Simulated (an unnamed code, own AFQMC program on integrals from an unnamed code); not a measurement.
**TiCl+ (septet): quantum Monte Carlo beside coupled cluster, def2-SVP**

How near does AFQMC come to the top of the ladder for TiCl+ (septet)?

Method: def2-SVP, frozen cores; program: unnamed code, Gaussian basis, and an in-house AFQMC program on its integrals; all values are calculated.

The runs, in order: CCSD(T) on UHF; PBE (unrestricted); CCSDT(Q) on UHF; CCSD(T) on UHF; CCSD(T) on UHF; r2SCAN (unrestricted); PBE (unrestricted); PBE0 (unrestricted); B3LYP (unrestricted); r2SCAN (unrestricted); PBE0 (unrestricted); B3LYP (unrestricted); wB97M-V (unrestricted); wB97M-V (unrestricted); B2PLYP (unrestricted); B2PLYP (unrestricted); Phaseless AFQMC, CISD trial on UHF.

17 further runs of the same task are left out: 1 that didn't finish, 16 set aside as unsound or not needed. Runs told in other sessions of the task aren't counted.

**1. The system**

The geometry is a PBE0/def2-TZVP stationary point (not a proven minimum) of the parent state, kept for this charge and spin.

2 atoms, charge 1, spin multiplicity 7.

Atoms are counted from 1 here; the program's logs count them from 0.

No contacts short enough for the rule that draws bonds.

Geometry (Å):

```csv
atom,x (Å),y (Å),z (Å)
Ti1,0.00000,0.00000,0.00000
Cl2,0.00000,0.00000,3.28060
```

**2. CCSD(T) on UHF**

Input file in.yaml:

```yaml
crystal:
  periodic: [false, false, false]
  atoms:
    - {symbol: Ti, position_ang: [0.000000, 0.000000, 0.000000]}
    - {symbol: Cl, position_ang: [0.000000, 0.000000, 3.280600]}
basis:
  gaussian: {orbitals: def2-SVP}
total_charge: 1
magnetization: {spin_polarized: true, initial_magnetization: 6}
correlation: {method: ccsd_t, electrons: outside_noble_gas, hamiltonian_folder: ham}
```

Command:

```bash
dft run in.yaml --threads 1 --pin off --events-out ev --progress --plain --max-ram 15360MiB --backend cuda --devices 0, --max-vram 18GiB
```

The program printed, cut to the lines that bear on the results:

```text
Functional definition: HF
  name "HF"
  cite "Fock, Z. Phys. 61, 126 (1930) doi:10.1007/BF01340294"
  parent pbe
[...]
510 factors; integrals over basis functions are off by at most 2.7e-4 eV
[...]
mean field -35569.00500321 eV, -1307.1368243304 hartree, gradient 2.4e-10 eV, S^2 12.008431; 56 other end points of the search recorded, 0 dependent functions left out
determinant -35569.00500321 eV, -1307.1368243304 hartree, with singles and doubles -35572.74105082 eV, -1307.2741215479 hartree
determinant -35569.00488345 eV, -1307.1368199295 hartree, with singles and doubles -35572.74109912 eV, -1307.2741233227 hartree
determinant -35569.00347122 eV, -1307.1367680308 hartree, with singles and doubles -35572.73710985 eV, -1307.2739767199 hartree
determinant -35568.99534658 eV, -1307.1364694559 hartree, with singles and doubles -35572.72290460 eV, -1307.2734546866 hartree
determinant -35568.99052073 eV, -1307.1362921093 hartree, with singles and doubles -35572.72308001 eV, -1307.2734611326 hartree
determinant -35568.98531125 eV, -1307.1361006641 hartree, with singles and doubles -35572.71063334 eV, -1307.2730037259 hartree
determinant -35568.98530028 eV, -1307.1361002610 hartree, with singles and doubles -35572.71062138 eV, -1307.2730032863 hartree
determinant -35568.97317011 eV, -1307.1356544855 hartree, with singles and doubles -35572.70435452 eV, -1307.2727729835 hartree
[...]
determinant -35568.98530028 eV, -1307.1361002610 hartree, with singles and doubles -35572.71173480 eV, -1307.2730442039 hartree
determinant -35568.97317011 eV, -1307.1356544855 hartree, with singles and doubles -35572.70704352 eV, -1307.2728718026 hartree
determinant -35568.80508376 eV, -1307.1294774262 hartree, with singles and doubles -35572.67901498 eV, -1307.2718417726 hartree
determinant -35568.78890824 eV, -1307.1288829869 hartree, with singles and doubles -35572.66421576 eV, -1307.2712979114 hartree
determinant -35568.75459729 eV, -1307.1276220827 hartree, with singles and doubles -35572.63294922 eV, -1307.2701488873 hartree
determinant -35568.57214300 eV, -1307.1209170113 hartree, with singles and doubles -35572.46938648 eV, -1307.2641380675 hartree
determinant -35568.56627311 eV, -1307.1207012966 hartree, with singles and doubles -35572.47079440 eV, -1307.2641898076 hartree
determinant -35568.18790469 eV, -1307.1067965136 hartree, with singles and doubles -35572.35378350 eV, -1307.2598897363 hartree
14 core orbitals not correlated: weight in the atoms' cores, before any rotation towards them, 0.999 or more for the frozen orbitals, at most 0.000 for the correlated occupied ones
reference -35569.00500321 eV, -1307.1368243304 hartree; 8, 2 occupied and 27, 33 virtual orbitals, 510 factors
second order -3.03802624 eV of doubles, -0.00000000 eV of singles
cycle   1  -3.74004298 eV  change    1.2e-6 eV  update   8.1e-6
[...]
cycle   4  -3.74003132 eV  change    2.4e-6 eV  update   5.6e-6
perturbative correction -0.03977190 eV, -0.0014615903 hartree
Total energy: -35572.78480643 eV, -1307.2757295367 hartree
```

It took 47 s on 1 × NVIDIA H100 80GB HBM3 with 1 thread of AMD EPYC 7R13 (Zen 3), shared host; peak host memory 1.6 GiB.

From the report: ⟨S²⟩ of the determinant 12.008 (pure septet: 12.00); correlation -3.7798 eV; T1 0.018; largest double amplitude 0.06.

This run also writes the integrals to the folder ham.

**3. PBE (unrestricted)**

in.yaml, as its differences from that of step 2:

```diff
@@ -9,2 +9,3 @@
 magnetization: {spin_polarized: true, initial_magnetization: 6}
-correlation: {method: ccsd_t, electrons: outside_noble_gas, hamiltonian_folder: ham}
+hamiltonian: {xc: {name: PBE}}
+output: {orbitals: {seedname: orbitals}}
```

Command:

```bash
dft run in.yaml --threads 1 --pin off --events-out ev --progress --plain --max-ram 5120MiB --backend cpu
```

The program printed, cut to the lines that bear on the results:

```text
Functional definition: PBE
  name "PBE"
  cite "Perdew, Burke & Ernzerhof, Phys. Rev. Lett. 77, 3865 (1996) doi:10.1103/PhysRevLett.77.3865"
  parent pbe
[...]
575 factors; their error is unknown
[...]
mean field -35600.94388809 eV, -1308.3105567007 hartree, gradient 6.5e-6 eV, S^2 12.002209; 17 other end points of the search recorded, 0 dependent functions left out
reference -35600.94394491 eV, -1308.3105587888 hartree; 22, 16 occupied and 27, 33 virtual orbitals, 575 factors
Total energy: -35600.94394491 eV, -1308.3105587888 hartree
```

Run time: 57 s. Hardware: 1 thread of AMD EPYC 7R13 (Zen 3), shared host; peak memory 1.6 GiB.

From the report: ⟨S²⟩ of the determinant 12.002 (pure septet: 12.00).

**4. CCSDT(Q) on UHF**

in.yaml, as its differences from that of step 3:

```diff
@@ -9,3 +9,2 @@
 magnetization: {spin_polarized: true, initial_magnetization: 6}
-hamiltonian: {xc: {name: PBE}}
-output: {orbitals: {seedname: orbitals}}
+correlation: {method: ccsdt_q, electrons: outside_noble_gas}
```

Command:

```bash
dft run in.yaml --threads 1 --pin off --events-out ev --progress --plain --max-ram 15360MiB --backend cuda --devices 0, --max-vram 18GiB
```

The program printed, cut to the lines that bear on the results:

```text
Functional definition: HF
  name "HF"
  cite "Fock, Z. Phys. 61, 126 (1930) doi:10.1007/BF01340294"
  parent pbe
[...]
843 factors; integrals over basis functions are off by at most 1.1e-7 eV
[...]
mean field -35569.00515785 eV, -1307.1368300134 hartree, gradient 9.9e-11 eV, S^2 12.008431; 64 other end points of the search recorded, 0 dependent functions left out
determinant -35569.00515785 eV, -1307.1368300134 hartree, with singles and doubles -35572.74122962 eV, -1307.2741281185 hartree
determinant -35569.00503828 eV, -1307.1368256191 hartree, with singles and doubles -35572.74127749 eV, -1307.2741298778 hartree
determinant -35569.00362881 eV, -1307.1367738221 hartree, with singles and doubles -35572.73729094 eV, -1307.2739833747 hartree
determinant -35568.99552508 eV, -1307.1364760155 hartree, with singles and doubles -35572.72310785 eV, -1307.2734621557 hartree
[...]
determinant -35568.57224482 eV, -1307.1209207531 hartree, with singles and doubles -35572.46950984 eV, -1307.2641426007 hartree
determinant -35568.56637666 eV, -1307.1207051021 hartree, with singles and doubles -35572.47092256 eV, -1307.2641945173 hartree
determinant -35568.18812307 eV, -1307.1068045391 hartree, with singles and doubles -35572.35400224 eV, -1307.2598977746 hartree
14 core orbitals not correlated: weight in the atoms' cores, before any rotation towards them, 0.999 or more for the frozen orbitals, at most 0.000 for the correlated occupied ones
reference -35569.00515785 eV, -1307.1368300134 hartree; 8, 2 occupied and 27, 33 virtual orbitals, 843 factors
second order -3.03803774 eV of doubles, -0.00000000 eV of singles
cycle   1  -3.56579892 eV  change   -5.3e-1 eV  update   4.7e-2
[...]
cycle   6  -3.79593616 eV  change    4.8e-8 eV  update   1.2e-6
perturbative correction -0.00291673 eV, -0.0001071880 hartree
Total energy: -35572.80401075 eV, -1307.2764352823 hartree
```

Wall time 41 s (1 × NVIDIA H100 80GB HBM3 with 1 thread of AMD EPYC 7R13 (Zen 3), shared host); peak host memory 1.6 GiB.

From the report: ⟨S²⟩ of the determinant 12.008 (pure septet: 12.00); correlation -3.7989 eV; T1 0.021; largest double amplitude 0.14.

**5. CCSD(T) on UHF**

Input file in.yaml:

```yaml
crystal:
  periodic: [false, false, false]
  atoms:
    - {symbol: Ti, position_ang: [0.000000, 0.000000, 0.000000]}
    - {symbol: Cl, position_ang: [0.000000, 0.000000, 3.280600]}
basis:
  gaussian: {orbitals: def2-TZVPP}
total_charge: 1
magnetization: {spin_polarized: true, initial_magnetization: 6}
correlation: {method: ccsd_t, electrons: outside_noble_gas}
```

Same command.

The program printed, cut to the lines that bear on the results:

```text
Functional definition: HF
  name "HF"
  cite "Fock, Z. Phys. 61, 126 (1930) doi:10.1007/BF01340294"
  parent pbe
[...]
678 factors; integrals over basis functions are off by at most 1.0e-3 eV
[...]
mean field -35576.72302840 eV, -1307.4204565246 hartree, gradient 2.5e-6 eV, S^2 12.013042; 45 other end points of the search recorded, 0 dependent functions left out
determinant -35576.72302840 eV, -1307.4204565246 hartree, with singles and doubles -35582.01360348 eV, -1307.6148815729 hartree
determinant -35576.71405510 eV, -1307.4201267622 hartree, with singles and doubles -35581.99337617 eV, -1307.6141382329 hartree
determinant -35576.71399964 eV, -1307.4201247238 hartree, with singles and doubles -35581.99361272 eV, -1307.6141469261 hartree
determinant -35576.68432033 eV, -1307.4190340295 hartree, with singles and doubles -35581.95316485 eV, -1307.6126604943 hartree
[...]
determinant -35576.65455581 eV, -1307.4179402035 hartree, with singles and doubles -35581.92742990 eV, -1307.6117147523 hartree
determinant -35576.50134010 eV, -1307.4123096299 hartree, with singles and doubles -35581.87704140 eV, -1307.6098630091 hartree
determinant -35576.47088034 eV, -1307.4111902543 hartree, with singles and doubles -35581.84751459 eV, -1307.6087779185 hartree
determinant -35576.45555305 eV, -1307.4106269868 hartree, with singles and doubles -35581.84123496 eV, -1307.6085471464 hartree
14 core orbitals not correlated: weight in the atoms' cores, before any rotation towards them, 0.999 or more for the frozen orbitals, at most 0.000 for the correlated occupied ones
reference -35576.72302840 eV, -1307.4204565246 hartree; 8, 2 occupied and 84, 90 virtual orbitals, 678 factors
second order -4.36758318 eV of doubles, -0.00000000 eV of singles
cycle   1  -5.28715082 eV  change   -4.4e-7 eV  update   4.8e-6
perturbative correction -0.16250020 eV, -0.0059717722 hartree
Total energy: -35582.17267941 eV, -1307.6207275056 hartree
```

Run time: 28 s. Hardware: 1 × NVIDIA H100 80GB HBM3 with 1 thread of AMD EPYC 7R13 (Zen 3), shared host; peak host memory 1.6 GiB.

From the report: ⟨S²⟩ of the determinant 12.013 (pure septet: 12.00); correlation -5.4497 eV; T1 0.022; largest double amplitude 0.05.

**6. CCSD(T) on UHF**

in.yaml, as its differences from that of step 5:

```diff
@@ -6,3 +6,3 @@
 basis:
-  gaussian: {orbitals: def2-TZVPP}
+  gaussian: {orbitals: "def2-QZVPP.json"}
 total_charge: 1
```

Launched as before.

The program printed, cut to the lines that bear on the results:

```text
Functional definition: HF
  name "HF"
  cite "Fock, Z. Phys. 61, 126 (1930) doi:10.1007/BF01340294"
  parent pbe
[...]
1029 factors; integrals over basis functions are off by at most 1.2e-3 eV
[...]
mean field -35577.53225352 eV, -1307.4501949994 hartree, gradient 5.4e-10 eV, S^2 12.013926; 53 other end points of the search recorded, 0 dependent functions left out
determinant -35577.53225352 eV, -1307.4501949994 hartree, with singles and doubles -35583.25195266 eV, -1307.6603900657 hartree
determinant -35577.53215883 eV, -1307.4501915196 hartree, with singles and doubles -35583.25236937 eV, -1307.6604053797 hartree
determinant -35577.52975061 eV, -1307.4501030189 hartree, with singles and doubles -35583.25531527 eV, -1307.6605136396 hartree
determinant -35577.52773317 eV, -1307.4500288794 hartree, with singles and doubles -35583.24018702 eV, -1307.6599576866 hartree
[...]
determinant -35577.47468413 eV, -1307.4480793632 hartree, with singles and doubles -35583.11703919 eV, -1307.6554320873 hartree
determinant -35577.31620325 eV, -1307.4422552985 hartree, with singles and doubles -35583.06881554 eV, -1307.6536599009 hartree
determinant -35577.28253235 eV, -1307.4410179156 hartree, with singles and doubles -35583.03635234 eV, -1307.6524669003 hartree
determinant -35576.67301925 eV, -1307.4186187225 hartree, with singles and doubles -35582.70389100 eV, -1307.6402491713 hartree
14 core orbitals not correlated: weight in the atoms' cores, before any rotation towards them, 0.999 or more for the frozen orbitals, at most 0.000 for the correlated occupied ones
reference -35577.52975061 eV, -1307.4501030189 hartree; 8, 2 occupied and 141, 147 virtual orbitals, 1029 factors
second order -4.78602046 eV of doubles, -0.00000000 eV of singles
cycle   1  -5.66933478 eV  change   -3.9e-7 eV  update   8.2e-6
perturbative correction -0.19859426 eV, -0.0072982044 hartree
Total energy: -35583.39767964 eV, -1307.6657454337 hartree
```

Wall time 56 s (1 × NVIDIA H100 80GB HBM3 with 1 thread of AMD EPYC 7R13 (Zen 3), shared host); peak host memory 1.6 GiB.

From the report: ⟨S²⟩ of the determinant 12.014 (pure septet: 12.00); correlation -5.8679 eV; T1 0.023; largest double amplitude 0.05.

**7. r2SCAN (unrestricted)**

Input file in.yaml:

```yaml
crystal:
  periodic: [false, false, false]
  atoms:
    - {symbol: Ti, position_ang: [0.000000, 0.000000, 0.000000]}
    - {symbol: Cl, position_ang: [0.000000, 0.000000, 3.280600]}
basis:
  gaussian: {orbitals: def2-SVP}
total_charge: 1
magnetization: {spin_polarized: true, initial_magnetization: 6}
hamiltonian: {xc: {name: r2SCAN}}
```

Command:

```bash
dft run in.yaml --threads 1 --pin off --events-out ev --progress --plain --max-ram 5120MiB --backend cpu
```

The program printed, cut to the lines that bear on the results:

```text
Functional definition: r2SCAN
  name "r2SCAN"
  cite "Furness, Kaplan, Ning, Perdew & Sun, J. Phys. Chem. Lett. 11, 8208 (2020) doi:10.1021/acs.jpclett.0c02405"
  cite "Furness, Kaplan, Ning, Perdew & Sun, J. Phys. Chem. Lett. 11, 9248 (2020) doi:10.1021/acs.jpclett.0c03077"
  parent r2scan
[...]
575 factors; their error is unknown
[...]
mean field -35610.83551887 eV, -1308.6740674272 hartree, gradient 5.7e-6 eV, S^2 12.004617; 23 other end points of the search recorded, 0 dependent functions left out
reference -35610.83554619 eV, -1308.6740684311 hartree; 22, 16 occupied and 27, 33 virtual orbitals, 575 factors
Total energy: -35610.83554619 eV, -1308.6740684311 hartree
```

Wall time 2.2 min (1 thread of AMD EPYC 7R13 (Zen 3), shared host); peak memory 1.6 GiB.

From the report: ⟨S²⟩ of the determinant 12.005 (pure septet: 12.00).

**8. PBE (unrestricted)**

in.yaml, as its differences from that of step 7:

```diff
@@ -6,5 +6,6 @@
 basis:
-  gaussian: {orbitals: def2-SVP}
+  gaussian: {orbitals: def2-TZVP}
 total_charge: 1
 magnetization: {spin_polarized: true, initial_magnetization: 6}
-hamiltonian: {xc: {name: r2SCAN}}
+hamiltonian: {xc: {name: PBE}}
+output: {orbitals: {seedname: orbitals}}
```

Same command.

The program printed, cut to the lines that bear on the results:

```text
Functional definition: PBE
  name "PBE"
  cite "Perdew, Burke & Ernzerhof, Phys. Rev. Lett. 77, 3865 (1996) doi:10.1103/PhysRevLett.77.3865"
  parent pbe
[...]
669 factors; their error is unknown
[...]
mean field -35608.88111311 eV, -1308.6022443404 hartree, gradient 3.1e-6 eV, S^2 12.003275; 7 other end points of the search recorded, 0 dependent functions left out
reference -35608.88115818 eV, -1308.6022459964 hartree; 22, 16 occupied and 60, 66 virtual orbitals, 669 factors
Total energy: -35608.88115818 eV, -1308.6022459964 hartree
```

Wall time 22 s (1 thread of AMD EPYC 7R13 (Zen 3), shared host); peak memory 1.6 GiB.

From the report: ⟨S²⟩ of the determinant 12.003 (pure septet: 12.00).

**9. PBE0 (unrestricted)**

in.yaml, as its differences from that of step 8:

```diff
@@ -6,6 +6,6 @@
 basis:
-  gaussian: {orbitals: def2-TZVP}
+  gaussian: {orbitals: def2-SVP}
 total_charge: 1
 magnetization: {spin_polarized: true, initial_magnetization: 6}
-hamiltonian: {xc: {name: PBE}}
+hamiltonian: {xc: {name: PBE0}}
 output: {orbitals: {seedname: orbitals}}
```

The command is unchanged.

The program printed, cut to the lines that bear on the results:

```text
Functional definition: PBE0
  name "PBE0"
  cite "Adamo & Barone, J. Chem. Phys. 110, 6158 (1999) doi:10.1063/1.478522"
  cite "Perdew, Burke & Ernzerhof, Phys. Rev. Lett. 77, 3865 (1996) doi:10.1103/PhysRevLett.77.3865"
  parent pbe
[...]
510 factors; integrals over basis functions are off by at most 2.7e-4 eV
[...]
mean field -35602.99993566 eV, -1308.3861150554 hartree, gradient 7.7e-6 eV, S^2 12.003176; 6 other end points of the search recorded, 0 dependent functions left out
reference -35602.99997817 eV, -1308.3861166176 hartree; 22, 16 occupied and 27, 33 virtual orbitals, 510 factors
Total energy: -35602.99997817 eV, -1308.3861166176 hartree
```

It took 13 s on 1 thread of AMD EPYC 7R13 (Zen 3), shared host; peak memory 1.6 GiB.

From the report: ⟨S²⟩ of the determinant 12.003 (pure septet: 12.00).

**10. B3LYP (unrestricted)**

in.yaml, as its differences from that of step 9:

```diff
@@ -9,3 +9,2 @@
 magnetization: {spin_polarized: true, initial_magnetization: 6}
-hamiltonian: {xc: {name: PBE0}}
-output: {orbitals: {seedname: orbitals}}
+hamiltonian: {xc: {name: B3LYP}}
```

Same command.

The program printed, cut to the lines that bear on the results:

```text
Functional definition: B3LYP
  name "B3LYP"
  cite "Stephens, Devlin, Chabalowski & Frisch, J. Phys. Chem. 98, 11623 (1994) doi:10.1021/j100096a001"
  cite "Becke, Phys. Rev. A 38, 3098 (1988) doi:10.1103/PhysRevA.38.3098"
  cite "Lee, Yang & Parr, Phys. Rev. B 37, 785 (1988) doi:10.1103/PhysRevB.37.785"
  cite "Vosko, Wilk & Nusair, Can. J. Phys. 58, 1200 (1980) doi:10.1139/p80-159"
[...]
510 factors; integrals over basis functions are off by at most 2.7e-4 eV
[...]
mean field -35613.24267117 eV, -1308.7625286427 hartree, gradient 6.4e-6 eV, S^2 12.002479; 8 other end points of the search recorded, 0 dependent functions left out
reference -35613.24288569 eV, -1308.7625365262 hartree; 22, 16 occupied and 27, 33 virtual orbitals, 510 factors
Total energy: -35613.24288569 eV, -1308.7625365262 hartree
```

It took 16 s on 1 thread of AMD EPYC 7R13 (Zen 3), shared host; peak memory 1.6 GiB.

From the report: ⟨S²⟩ of the determinant 12.002 (pure septet: 12.00).

**11. r2SCAN (unrestricted)**

in.yaml, as its differences from that of step 10:

```diff
@@ -6,5 +6,5 @@
 basis:
-  gaussian: {orbitals: def2-SVP}
+  gaussian: {orbitals: def2-TZVP}
 total_charge: 1
 magnetization: {spin_polarized: true, initial_magnetization: 6}
-hamiltonian: {xc: {name: B3LYP}}
+hamiltonian: {xc: {name: r2SCAN}}
```

The command is unchanged.

The program printed, cut to the lines that bear on the results:

```text
Functional definition: r2SCAN
  name "r2SCAN"
  cite "Furness, Kaplan, Ning, Perdew & Sun, J. Phys. Chem. Lett. 11, 8208 (2020) doi:10.1021/acs.jpclett.0c02405"
  cite "Furness, Kaplan, Ning, Perdew & Sun, J. Phys. Chem. Lett. 11, 9248 (2020) doi:10.1021/acs.jpclett.0c03077"
  parent r2scan
[...]
669 factors; their error is unknown
[...]
mean field -35618.62923114 eV, -1308.9604810702 hartree, gradient 5.0e-6 eV, S^2 12.006829; 12 other end points of the search recorded, 0 dependent functions left out
reference -35618.62925088 eV, -1308.9604817959 hartree; 22, 16 occupied and 60, 66 virtual orbitals, 669 factors
Total energy: -35618.62925088 eV, -1308.9604817959 hartree
```

Wall time 45 s (1 thread of AMD EPYC 7R13 (Zen 3), shared host); peak memory 1.6 GiB.

From the report: ⟨S²⟩ of the determinant 12.007 (pure septet: 12.00).

**12. PBE0 (unrestricted)**

in.yaml, as its differences from that of step 11:

```diff
@@ -9,2 +9,3 @@
 magnetization: {spin_polarized: true, initial_magnetization: 6}
-hamiltonian: {xc: {name: r2SCAN}}
+hamiltonian: {xc: {name: PBE0}}
+output: {orbitals: {seedname: orbitals}}
```

Same command.

The program printed, cut to the lines that bear on the results:

```text
Functional definition: PBE0
  name "PBE0"
  cite "Adamo & Barone, J. Chem. Phys. 110, 6158 (1999) doi:10.1063/1.478522"
  cite "Perdew, Burke & Ernzerhof, Phys. Rev. Lett. 77, 3865 (1996) doi:10.1103/PhysRevLett.77.3865"
  parent pbe
[...]
610 factors; integrals over basis functions are off by at most 6.4e-4 eV
[...]
mean field -35610.76222357 eV, -1308.6713738746 hartree, gradient 4.2e-6 eV, S^2 12.004653; 2 other end points of the search recorded, 0 dependent functions left out
reference -35610.76225775 eV, -1308.6713751306 hartree; 22, 16 occupied and 60, 66 virtual orbitals, 610 factors
Total energy: -35610.76225775 eV, -1308.6713751306 hartree
```

It took 8 s on 1 thread of AMD EPYC 7R13 (Zen 3), shared host; peak memory 1.6 GiB.

From the report: ⟨S²⟩ of the determinant 12.005 (pure septet: 12.00).

(Part 1 of 2 ends here.)
